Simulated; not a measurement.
# TiSb: a listed cell, distorted in several ways

Each case is one self-consistent run.

Program: an electronic-structure code. Level of theory: DFT PBEsol, scalar-relativistic, plane waves, PAW. These are calculated values, not measurements.

2 further runs of the same task are left out: 1 that didn't finish, 1 set aside as unsound or not needed.

**1. The starting structure**

It takes space group P6_3/mmc (No. 194, hexagonal). Conventional cell: a = 4.103 Å, b = 4.103 Å, c = 6.284 Å, α = 90.00°, β = 90.00°, γ = 120.00°. Ti (site symmetry -3m) has 6 Sb at 2.84 Å and 2 Ti at 3.14 Å as nearest neighbours. Sb (site symmetry -6m2) has 6 Ti at 2.84 Å as nearest neighbours.

Structure file:

```cif
data_structure
_symmetry_space_group_name_H-M 'P6_3/mmc'
_symmetry_Int_Tables_number 194
_cell_length_a 4.1033
_cell_length_b 4.1033
_cell_length_c 6.2836
_cell_angle_alpha 90.000
_cell_angle_beta 90.000
_cell_angle_gamma 120.000
_cell_volume 91.62
loop_
_atom_site_label
_atom_site_type_symbol
_atom_site_symmetry_multiplicity
_atom_site_Wyckoff_symbol
_atom_site_fract_x
_atom_site_fract_y
_atom_site_fract_z
_atom_site_occupancy
Ti1 Ti 2 a 0.00000 0.00000 0.00000 1
Sb1 Sb 2 c 0.33333 0.66667 0.25000 1
```

The structure comes from the Crystallography Open Database.

**2. A change within a subgroup**

What differs from the listed cell: strain xx, yy, zz, yz, xz, xy = -3.9, -3.9, +2.1, +0.0, +0.0, +0.0 %; atoms moved by 0.25 Å root mean square, at most 0.25 Å.

Contents of input.yaml:

```yaml
crystal:
  lattice:
    - [3.94503487, 0.0, 0.0]
    - [-1.972517435, 3.4165004162, 0.0]
    - [0.0, 0.0, 6.418257548]
  atoms:
    - { symbol: Ti, position: [0.0, 0.0, -0.0397861099] }
    - { symbol: Ti, position: [0.0, 0.0, 0.4602138901] }
    - { symbol: Sb, position: [0.3333333333, 0.6666666667, 0.2897861099] }
    - { symbol: Sb, position: [0.6666666667, 0.3333333333, 0.7897861099] }
basis:
  ecutwfc: 420
kpoints:
  mp_grid: { grid: [12, 12, 6] }
hamiltonian:
  xc: pbesol
scf:
  occupations: { method: gaussian, width: 0.1 }
output:
  forces: true
  stress: true
  eigenvalues: true
  populations: true
```

Run with:

```bash
> dft run input.yaml --threads 1 --pin off --max-ram 1331MiB --backend cpu --events-out ev --progress --plain --runs-dir out
```

Output:

```text
Warning: RAYON_NUM_THREADS=1 ignored (pool sized by the plan → 1); use --threads N
Engine: dft, x86_64-unknown-linux-gnu
Pseudopotentials: kind: paw
Pseudopotential: Ti, paw, valence charge 12, recommended cutoff 420 eV (normal), Ti.paw
Pseudopotential: Sb, paw, valence charge 15, recommended cutoff 420 eV (normal), Sb.paw
Functional definition: PBEsol
  exchange = pbesol_x
  correlation = pbesol_c
Crystal: 4 atoms, lattice volume = 86.507 Å³
Basis set: ecut = 420 eV, 1737 PW (Γ), exchange–correlation on 54×54×90 points (8 copies of the dense FFT grid, shifted against one another)
Bands: 33, of which v1, the nominal top of the filled ones, is band 27 counted from 1 (26 counted from 0)
Symmetry: 12 space group operations
Space group: P63mc (ITA 186), of the structure as read, at distance tolerance 4.4e-5 Å
k-points: 76 of 864 (time reversal used)
Non-local potential: Ti, projectors of the file, l = 0: 3, l = 1: 2, l = 2: 3, l = 3: 1
Non-local potential: Sb, projectors of the file, l = 0: 2, l = 1: 2, l = 2: 2, l = 3: 2
PAW form: soft (Blöchl's): semilocal exchange-correlation on the pseudo side does not see the compensation charge
PAW frozen core: Ti, regenerated for the run's functional, and the local potential with it (the file was generated under x = pbe(κ = 0.804, μ = 0.2195149727645171), c = pbe(β = 0.06672455060314922))
PAW frozen core: Sb, regenerated for the run's functional, and the local potential with it (the file was generated under x = pbe(κ = 0.804, μ = 0.2195149727645171), c = pbe(β = 0.06672455060314922))
PAW one-centre angular grid: Ti, 590 points (default); XC on 64 Gauss nodes
PAW one-centre angular grid: Sb, 590 points (default); XC on 64 Gauss nodes
Initial density: superposition of atomic densities (neutral atoms: chi_scale 0, normalization atom), corrected by the library's trained network
Initial wavefunctions: pseudopotential atomic-orbital guess
Functional: x = pbesol(κ = 0.804, μ = 0.12345679012345678), c = pbesol(β = 0.046)
SCF iter   1: F=—  HF=-17764.254117 eV  |F-HF|=—  |Δ(HF+E_count)|=         —  Δρ=6.68e-3  dr2=2.74e-2  ethr=1.77e-3  ⟨swp⟩=6.1  Hψ=11158  notcnv=0
preconditioner: auto → Kerker (q_TF=auto, 2.522 Å⁻¹)  [metal: Δε(μ)=0.023 eV  Ē_g=5.202 eV  σ=0.100 eV  W_gap=0.13  n_scr=22 (ndim 8)  ℏωp=16.9 eV  f_vac=0.000  D(μ)=4.05/eV (n_scr^D=34)]
SCF iter   2: F=—  HF=-17764.247475 eV  |F-HF|=—  |Δ(HF+E_count)|=   6.64e-3  Δρ=2.90e-3  dr2=5.08e-3  ethr=5.08e-5  ⟨swp⟩=2.9  Hψ=5210  notcnv=0  defer=66
SCF iter   3: F=—  HF=-17764.246376 eV  |F-HF|=—  |Δ(HF+E_count)|=   1.10e-3  Δρ=7.34e-4  dr2=4.56e-4  ethr=9.41e-6  ⟨swp⟩=3.0  Hψ=4280  notcnv=0  defer=67
SCF iter   4: F=—  HF=-17764.246301 eV  |F-HF|=—  |Δ(HF+E_count)|=   7.48e-5  Δρ=1.47e-4  dr2=2.84e-5  ethr=8.45e-7  ⟨swp⟩=2.0  Hψ=3024  notcnv=0  defer=67
SCF iter   5: F=—  HF=-17764.246310 eV  |F-HF|=—  |Δ(HF+E_count)|=   8.75e-6  Δρ=4.22e-5  dr2=1.09e-6  ethr=5.26e-8  ⟨swp⟩=2.0  Hψ=3126  notcnv=0  defer=67
SCF iter   6: F=—  HF=-17764.246310 eV  |F-HF|=—  |Δ(HF+E_count)|=   2.66e-8  Δρ=1.08e-5  dr2=1.17e-7  ethr=1.85e-10  ⟨swp⟩=8.9  Hψ=11337  notcnv=0
SCF iter   7: F=-17764.246310 eV  HF=-17764.246310 eV  |F-HF|=2.36e-9  |Δ(HF+E_count)|=   3.13e-9  Δρ=2.37e-6  dr2=6.12e-9  ethr=1.85e-10  ⟨swp⟩=4.0  Hψ=7637  notcnv=0
SCF 1 converged in 7 iterations: F = -17764.246310 eV  dr2 = 6.12e-9
SCF converged after 7 iterations
Free energy (F): -17764.246310 eV
Harris-Foulkes:  -17764.246310 eV  (|F-HF|=2.36e-9)
Internal energy: -17764.225035 eV  (E = F + TS)
E sigma→0 (E₀):  -17764.235672 eV
Entropy (-TS):   -0.021275 eV (-5.319 meV/atom)
Fermi energy:    12.360483 eV
--- Per-component energies (eV) ---
  E_band       = -601.919398
  E_kinetic    = 969.130035
  E_local      = -4778.373210  (includes V_loc(G=0)·N_el)
  E_nonlocal   = 753.343758
  E_hartree    = 2116.351358
  E_xc         = -471.484832
  E_vxc        = -440.535073  (∫ρ·V_xc dr)
  E_paw        = -11049.746331  (= ΣΔE_a)
  E_vpaw       = -1338.184321  (= ΣTr[D̂ρ^β])
  E_aug_tail   = 0.000228  (compensation charges beyond the density's cutoff)
  E_ewald      = -5304.388522
  E_core_change = 0.942483  (= ΣΔE_core)
  E_smearing   = -0.021275  (= −TS)
  E_closure    = -0.000000  (closes the sum)
  Σ components = -17764.246310   (vs F -17764.246310, Δ=0.00e0)
--- Forces (eV/Å), atoms counted from 1 ---
  atom   1  Ti     0.00000000     0.00000000     3.30164645
  atom   2  Ti     0.00000000    -0.00000000     3.30164645
  atom   3  Sb     0.00000000    -0.00000000    -3.30166143
  atom   4  Sb     0.00000000     0.00000000    -3.30166143
  max |Σ_I F_I| component: 3.00e-5 eV/Å
--- Stress (GPa, compression-positive) ---
       12.349817       0.000000       0.000000
       -0.000000      12.349817      -0.000000
        0.000000      -0.000000       0.120041
  P = ⅓ Tr σ = 8.2732 GPa (82.732 kbar)
--- Band table (eV; the first three rows and the last of 76) ---
  k-point 0: bands = ["-44.5532", "-44.5403", "-21.0455", "-21.0455", "-21.0298", "-21.0298", "-20.9245", "-20.7745", "-16.1492", "-16.1492", "-16.1328", "-16.1291", "-16.1285", "-16.1285", "-16.1017", "-16.1017", "-16.0923", "-16.0923", "1.0243", "3.0764", "7.0185", "9.9127", "9.9127", "10.7560", "11.3921", "11.3921", "12.3130", "12.3130", "13.5725", "13.5725", "15.1645", "15.1816", "15.1816"]
  k-point 1: bands = ["-44.5523", "-44.5411", "-21.0444", "-21.0444", "-21.0309", "-21.0309", "-20.9145", "-20.7846", "-16.1478", "-16.1478", "-16.1325", "-16.1299", "-16.1299", "-16.1294", "-16.1011", "-16.1011", "-16.0929", "-16.0929", "1.1159", "2.8419", "7.3876", "9.9863", "9.9863", "10.6529", "11.2501", "11.2501", "12.3736", "12.3736", "13.4269", "13.4269", "14.6745", "14.8995", "15.4556"]
  k-point 2: bands = ["-44.5499", "-44.5435", "-21.0416", "-21.0416", "-21.0338", "-21.0338", "-20.8873", "-20.8123", "-16.1440", "-16.1440", "-16.1337", "-16.1337", "-16.1318", "-16.1300", "-16.0993", "-16.0993", "-16.0946", "-16.0946", "1.3843", "2.3341", "8.2743", "10.1993", "10.1993", "10.2096", "10.9109", "10.9109", "12.5479", "12.5479", "13.1277", "13.1277", "14.0614", "14.3959", "16.0716"]
  k-point 75: bands = ["-44.5449", "-44.5449", "-21.0513", "-21.0513", "-21.0400", "-21.0400", "-20.8479", "-20.8479", "-16.1534", "-16.1534", "-16.1392", "-16.1392", "-16.1280", "-16.1280", "-16.1023", "-16.1023", "-16.0934", "-16.0934", "3.3263", "3.3263", "8.1989", "8.1989", "8.9667", "8.9667", "10.5100", "10.5100", "12.5063", "12.5063", "12.8997", "12.8997", "13.6535", "13.6535", "14.1752"]
--- Löwdin populations: 4 sites ---
  site symbol       q [e]
     0     Ti     11.5900
     1     Ti     11.5900
     2     Sb     15.2870
     3     Sb     15.2870
  spilling = 0.004556 (of n_electrons = 54.000000)
```

It took 54 s on 1 thread of an x86-64 CPU, shared host; peak memory 0.45 GiB.

By site:

```tsv
atom	Löwdin electrons
Ti1	11.59
Ti2	11.59
Sb3	15.29
Sb4	15.29
```

The Löwdin counts miss 0.25 of the 54 electrons, which the atomic orbitals do not span, so they are no charges.

**3. A distortion that keeps the symmetry**

What differs from the listed cell: strain xx, yy, zz, yz, xz, xy = -0.4, -0.4, -1.9, +0.0, +0.0, +0.0 %.

Contents of input.yaml:

```yaml
crystal:
  lattice:
    - [4.0867628215, 0.0, 0.0]
    - [-2.0433814108, 3.5392404227, 0.0]
    - [0.0, 0.0, 6.164023092]
  atoms:
    - { symbol: Ti, position: [0.0, 0.0, 0.0] }
    - { symbol: Ti, position: [0.0, 0.0, 0.5] }
    - { symbol: Sb, position: [0.3333333333, 0.6666666667, 0.25] }
    - { symbol: Sb, position: [0.6666666667, 0.3333333333, 0.75] }
basis:
  ecutwfc: 420
kpoints:
  mp_grid: { grid: [12, 12, 8] }
hamiltonian:
  xc: pbesol
scf:
  occupations: { method: gaussian, width: 0.1 }
output:
  forces: true
  stress: true
  eigenvalues: true
```

Run with:

```bash
> dft run input.yaml --threads 1 --pin off --max-ram 1331MiB --backend cpu --events-out ev --progress --plain --runs-dir out
```

Output:

```text
Warning: RAYON_NUM_THREADS=1 ignored (pool sized by the plan → 1); use --threads N
[... 7 set-up lines as earlier in the session ...]
Crystal: 4 atoms, lattice volume = 89.157 Å³
Basis set: ecut = 420 eV, 1725 PW (Γ), exchange–correlation on 60×60×90 points (8 copies of the dense FFT grid, shifted against one another)
Bands: 33, of which v1, the nominal top of the filled ones, is band 27 counted from 1 (26 counted from 0)
Symmetry: 24 space group operations
Space group: P63/mmc (ITA 194), of the structure as read, at distance tolerance 4.5e-5 Å
k-points: 95 of 1152
[... 10 set-up lines as earlier in the session ...]
SCF iter   1: F=—  HF=-17765.972691 eV  |F-HF|=—  |Δ(HF+E_count)|=         —  Δρ=5.16e-3  dr2=1.82e-2  ethr=1.77e-3  ⟨swp⟩=6.0  Hψ=13614  notcnv=0
preconditioner: auto → Kerker (q_TF=auto, 2.510 Å⁻¹)  [metal: Δε(μ)=0.019 eV  Ē_g=5.086 eV  σ=0.100 eV  W_gap=0.11  n_scr=22 (ndim 8)  ℏωp=16.7 eV  f_vac=0.000  D(μ)=3.42/eV (n_scr^D=22)]
SCF iter   2: F=—  HF=-17765.968107 eV  |F-HF|=—  |Δ(HF+E_count)|=   4.58e-3  Δρ=1.85e-3  dr2=1.92e-3  ethr=3.37e-5  ⟨swp⟩=3.0  Hψ=6765  notcnv=0  defer=85
SCF iter   3: F=—  HF=-17765.967792 eV  |F-HF|=—  |Δ(HF+E_count)|=   3.15e-4  Δρ=5.21e-4  dr2=2.03e-4  ethr=3.56e-6  ⟨swp⟩=3.0  Hψ=5736  notcnv=0  defer=85
SCF iter   4: F=—  HF=-17765.967785 eV  |F-HF|=—  |Δ(HF+E_count)|=   6.83e-6  Δρ=1.19e-4  dr2=2.11e-5  ethr=3.77e-7  ⟨swp⟩=2.1  Hψ=3660  notcnv=0  defer=85
SCF iter   5: F=—  HF=-17765.967789 eV  |F-HF|=—  |Δ(HF+E_count)|=   3.56e-6  Δρ=3.42e-5  dr2=1.32e-6  ethr=3.92e-8  ⟨swp⟩=2.0  Hψ=3879  notcnv=0  defer=85
SCF iter   6: F=—  HF=-17765.967789 eV  |F-HF|=—  |Δ(HF+E_count)|=   2.96e-8  Δρ=1.29e-5  dr2=2.99e-7  ethr=2.45e-9  ⟨swp⟩=2.2  Hψ=4892  notcnv=0  defer=85
SCF iter   7: F=-17765.967789 eV  HF=-17765.967789 eV  |F-HF|=5.28e-10  |Δ(HF+E_count)|=   1.46e-8  Δρ=3.85e-6  dr2=1.36e-8  ethr=1.85e-10  ⟨swp⟩=7.6  Hψ=10854  notcnv=0
SCF 1 converged in 7 iterations: F = -17765.967789 eV  dr2 = 1.36e-8
SCF converged after 7 iterations
Free energy (F): -17765.967789 eV
Harris-Foulkes:  -17765.967789 eV  (|F-HF|=5.28e-10)
Internal energy: -17765.950195 eV  (E = F + TS)
E sigma→0 (E₀):  -17765.958992 eV
Entropy (-TS):   -0.017594 eV (-4.398 meV/atom)
Fermi energy:    12.005616 eV
--- Per-component energies (eV) ---
  E_band       = -625.662617
  E_kinetic    = 960.498027
  E_local      = -4755.733196  (includes V_loc(G=0)·N_el)
  E_nonlocal   = 751.786215
  E_hartree    = 2095.935478
  E_xc         = -468.972589
  E_vxc        = -437.269915  (∫ρ·V_xc dr)
  E_paw        = -11048.755526  (= ΣΔE_a)
  E_vpaw       = -1336.812541  (= ΣTr[D̂ρ^β])
  E_aug_tail   = 0.000223  (compensation charges beyond the density's cutoff)
  E_ewald      = -5301.651309
  E_core_change = 0.942483  (= ΣΔE_core)
  E_smearing   = -0.017594  (= −TS)
  E_closure    = -0.000000  (closes the sum)
  Σ components = -17765.967789   (vs F -17765.967789, Δ=0.00e0)
--- Forces (eV/Å), atoms counted from 1 ---
  atom   1  Ti     0.00000000     0.00000000     0.00000000
  atom   2  Ti    -0.00000000     0.00000000    -0.00000000
  atom   3  Sb     0.00000000     0.00000000     0.00000000
  atom   4  Sb    -0.00000000    -0.00000000     0.00000000
  max |Σ_I F_I| component: 1.05e-30 eV/Å
--- Stress (GPa, compression-positive) ---
       -4.209879       0.000000       0.000000
        0.000000      -4.209879       0.000000
        0.000000       0.000000      -3.269925
  P = ⅓ Tr σ = -3.8966 GPa (-38.966 kbar)
--- Band table (eV; the first three rows and the last of 95) ---
  k-point 0: bands = ["-45.1413", "-45.1206", "-21.6000", "-21.6000", "-21.5764", "-21.5764", "-21.4533", "-21.2356", "-16.5713", "-16.5713", "-16.5461", "-16.5461", "-16.5414", "-16.5367", "-16.5317", "-16.5317", "-16.5209", "-16.5209", "0.7178", "3.1289", "6.7064", "9.4043", "9.4043", "10.9081", "11.6974", "11.6974", "12.0041", "12.0041", "12.9407", "12.9407", "13.3320", "13.3320", "13.8398"]
  k-point 1: bands = ["-45.1405", "-45.1214", "-21.5991", "-21.5991", "-21.5773", "-21.5773", "-21.4452", "-21.2440", "-16.5704", "-16.5704", "-16.5471", "-16.5471", "-16.5412", "-16.5369", "-16.5312", "-16.5312", "-16.5213", "-16.5213", "0.7756", "2.9500", "6.9713", "9.4584", "9.4584", "10.9036", "11.7138", "11.7138", "11.7364", "11.7364", "12.9037", "12.9037", "13.5482", "13.6330", "13.6330"]
  k-point 2: bands = ["-45.1383", "-45.1236", "-21.5965", "-21.5965", "-21.5798", "-21.5798", "-21.4219", "-21.2680", "-16.5677", "-16.5677", "-16.5498", "-16.5498", "-16.5407", "-16.5374", "-16.5301", "-16.5301", "-16.5225", "-16.5225", "0.9471", "2.5332", "7.6405", "9.6193", "9.6193", "10.7887", "11.1974", "11.1974", "11.8505", "11.8505", "12.7422", "12.7422", "13.0171", "14.0481", "14.2456"]
  k-point 94: bands = ["-45.1300", "-45.1300", "-21.6009", "-21.6009", "-21.5953", "-21.5953", "-21.3455", "-21.3455", "-16.5606", "-16.5606", "-16.5590", "-16.5590", "-16.5325", "-16.5325", "-16.5241", "-16.5241", "-16.5203", "-16.5203", "2.9164", "2.9164", "7.7390", "7.7390", "8.4176", "8.4176", "10.1582", "10.1582", "12.2748", "12.2748", "12.5532", "12.5532", "13.3822", "13.3822", "13.3847"]
```

Run time: 30 s. Hardware: 1 thread of an x86-64 CPU, shared host; peak memory 0.52 GiB.

**4. A distortion of lower symmetry**

The change: strain xx, yy, zz, yz, xz, xy = -1.6, -3.4, -2.1, +0.0, +0.0, +0.0 %; atoms moved by 0.15 Å root mean square, at most 0.21 Å.

Contents of input.yaml:

```yaml
crystal:
  lattice:
    - [4.0382207929, 0.0, 0.0]
    - [-2.0191103965, 3.4338773309, 0.0]
    - [0.0, 0.0, 6.1485026]
  atoms:
    - { symbol: Ti, position: [0.0291385659, 0.0582771319, -0.0037570721] }
    - { symbol: Ti, position: [-0.0291385659, -0.0582771319, 0.4962429279] }
    - { symbol: Sb, position: [0.3288872241, 0.6577744484, 0.2537570721] }
    - { symbol: Sb, position: [0.6711127759, 0.3422255516, 0.7537570721] }
basis:
  ecutwfc: 420
kpoints:
  mp_grid: { grid: [10, 10, 6] }
hamiltonian:
  xc: pbesol
scf:
  occupations: { method: gaussian, width: 0.1 }
output:
  forces: true
  stress: true
  eigenvalues: true
```

Run with:

```bash
> dft run input.yaml --threads 1 --pin off --max-ram 1331MiB --backend cpu --events-out ev --progress --plain --runs-dir out
```

Output:

```text
Warning: RAYON_NUM_THREADS=1 ignored (pool sized by the plan → 1); use --threads N
[... 7 set-up lines as earlier in the session ...]
Crystal: 4 atoms, lattice volume = 85.260 Å³
Basis set: ecut = 420 eV, 1701 PW (Γ), exchange–correlation on 54×54×90 points (8 copies of the dense FFT grid, shifted against one another)
Bands: 33, of which v1, the nominal top of the filled ones, is band 27 counted from 1 (26 counted from 0)
Symmetry: 4 space group operations
Space group: Cmc21 (ITA 36), of the structure as read, at distance tolerance 4.4e-5 Å
k-points: 124 of 600 (time reversal used)
[... 10 set-up lines as earlier in the session ...]
SCF iter   1: F=—  HF=-17765.570518 eV  |F-HF|=—  |Δ(HF+E_count)|=         —  Δρ=5.43e-3  dr2=2.01e-2  ethr=1.77e-3  ⟨swp⟩=6.0  Hψ=17865  notcnv=0
preconditioner: auto → Kerker (q_TF=auto, 2.528 Å⁻¹)  [metal: Δε(μ)=0.001 eV  Ē_g=5.220 eV  σ=0.100 eV  W_gap=0.00  n_scr=22 (ndim 8)  ℏωp=17.1 eV  f_vac=0.000  D(μ)=4.22/eV (n_scr^D=34)]
SCF iter   2: F=—  HF=-17765.565627 eV  |F-HF|=—  |Δ(HF+E_count)|=   4.89e-3  Δρ=2.04e-3  dr2=2.49e-3  ethr=3.72e-5  ⟨swp⟩=2.9  Hψ=8625  notcnv=0  defer=103
SCF iter   3: F=—  HF=-17765.565191 eV  |F-HF|=—  |Δ(HF+E_count)|=   4.37e-4  Δρ=5.59e-4  dr2=2.50e-4  ethr=4.62e-6  ⟨swp⟩=3.0  Hψ=7419  notcnv=0  defer=103
SCF iter   4: F=—  HF=-17765.565176 eV  |F-HF|=—  |Δ(HF+E_count)|=   1.46e-5  Δρ=1.31e-4  dr2=2.30e-5  ethr=4.63e-7  ⟨swp⟩=2.0  Hψ=4929  notcnv=0  defer=103
SCF iter   5: F=—  HF=-17765.565174 eV  |F-HF|=—  |Δ(HF+E_count)|=   2.19e-6  Δρ=3.85e-5  dr2=1.51e-6  ethr=4.25e-8  ⟨swp⟩=2.0  Hψ=5114  notcnv=0  defer=103
SCF iter   6: F=—  HF=-17765.565174 eV  |F-HF|=—  |Δ(HF+E_count)|=   3.41e-8  Δρ=1.40e-5  dr2=2.93e-7  ethr=2.81e-9  ⟨swp⟩=2.2  Hψ=6396  notcnv=0  defer=103
SCF iter   7: F=-17765.565174 eV  HF=-17765.565174 eV  |F-HF|=5.89e-10  |Δ(HF+E_count)|=   1.36e-8  Δρ=3.80e-6  dr2=1.24e-8  ethr=1.85e-10  ⟨swp⟩=7.7  Hψ=14186  notcnv=0
SCF 1 converged in 7 iterations: F = -17765.565174 eV  dr2 = 1.24e-8
SCF converged after 7 iterations
Free energy (F): -17765.565174 eV
Harris-Foulkes:  -17765.565174 eV  (|F-HF|=5.89e-10)
Internal energy: -17765.543609 eV  (E = F + TS)
E sigma→0 (E₀):  -17765.554392 eV
Entropy (-TS):   -0.021564 eV (-5.391 meV/atom)
Fermi energy:    12.727913 eV
--- Per-component energies (eV) ---
  E_band       = -588.187023
  E_kinetic    = 965.785235
  E_local      = -4653.295107  (includes V_loc(G=0)·N_el)
  E_nonlocal   = 752.532111
  E_hartree    = 2062.205003
  E_xc         = -470.884620
  E_vxc        = -439.790037  (∫ρ·V_xc dr)
  E_paw        = -11049.426211  (= ΣΔE_a)
  E_vpaw       = -1337.827506  (= ΣTr[D̂ρ^β])
  E_aug_tail   = 0.000234  (compensation charges beyond the density's cutoff)
  E_ewald      = -5373.402737
  E_core_change = 0.942483  (= ΣΔE_core)
  E_smearing   = -0.021564  (= −TS)
  E_closure    = -0.000000  (closes the sum)
  Σ components = -17765.565174   (vs F -17765.565174, Δ=0.00e0)
--- Forces (eV/Å), atoms counted from 1 ---
  atom   1  Ti     0.00000000    -2.09058157     0.08314595
  atom   2  Ti    -0.00000000     2.09058157     0.08314595
  atom   3  Sb    -0.00000000     0.60439070    -0.08314527
  atom   4  Sb     0.00000000    -0.60439070    -0.08314527
  max |Σ_I F_I| component: 1.35e-6 eV/Å
--- Stress (GPa, compression-positive) ---
        0.094863      -0.000000      -0.000000
       -0.000000       2.989224       0.000000
        0.000000       0.000000       4.094169
  P = ⅓ Tr σ = 2.3928 GPa (23.928 kbar)
--- Band table (eV; the first three rows and the last of 124) ---
  k-point 0: bands = ["-44.3257", "-44.3058", "-20.8012", "-20.7928", "-20.7827", "-20.7675", "-20.6765", "-20.4672", "-15.8949", "-15.8881", "-15.8683", "-15.8608", "-15.8555", "-15.8498", "-15.8492", "-15.8463", "-15.8354", "-15.8351", "1.1853", "3.6723", "7.1868", "10.0823", "10.1626", "11.6479", "12.4146", "12.5492", "12.5791", "12.6434", "13.1460", "13.2308", "14.4649", "14.5140", "14.7623"]
  k-point 1: bands = ["-44.3244", "-44.3071", "-20.8003", "-20.7911", "-20.7841", "-20.7692", "-20.6623", "-20.4812", "-15.8930", "-15.8862", "-15.8697", "-15.8625", "-15.8555", "-15.8504", "-15.8484", "-15.8456", "-15.8361", "-15.8361", "1.2905", "3.3576", "7.6515", "10.1737", "10.2459", "11.5608", "12.1377", "12.1407", "12.4884", "12.6414", "13.3589", "13.3835", "14.1250", "14.7271", "14.9679"]
  k-point 2: bands = ["-44.3208", "-44.3108", "-20.7974", "-20.7879", "-20.7865", "-20.7738", "-20.6239", "-20.5196", "-15.8877", "-15.8812", "-15.8740", "-15.8674", "-15.8550", "-15.8518", "-15.8459", "-15.8436", "-15.8387", "-15.8380", "1.6002", "2.7213", "8.7171", "10.4444", "10.4824", "11.0865", "11.4655", "11.4939", "12.6979", "12.8136", "13.2370", "13.3033", "13.7349", "14.6163", "15.5721"]
  k-point 123: bands = ["-44.3146", "-44.3146", "-20.8035", "-20.8035", "-20.7916", "-20.7916", "-20.5720", "-20.5720", "-15.8809", "-15.8809", "-15.8760", "-15.8760", "-15.8471", "-15.8471", "-15.8401", "-15.8401", "-15.8345", "-15.8345", "3.3177", "3.3177", "8.1079", "8.1079", "9.8156", "9.8156", "10.8025", "10.8025", "12.7950", "12.7950", "13.5897", "13.5897", "13.6727", "13.6727", "14.7167"]
```

Run time: 55 s. Hardware: 1 thread of an x86-64 CPU, shared host; peak memory 0.54 GiB.

[end of part 1 of 2]
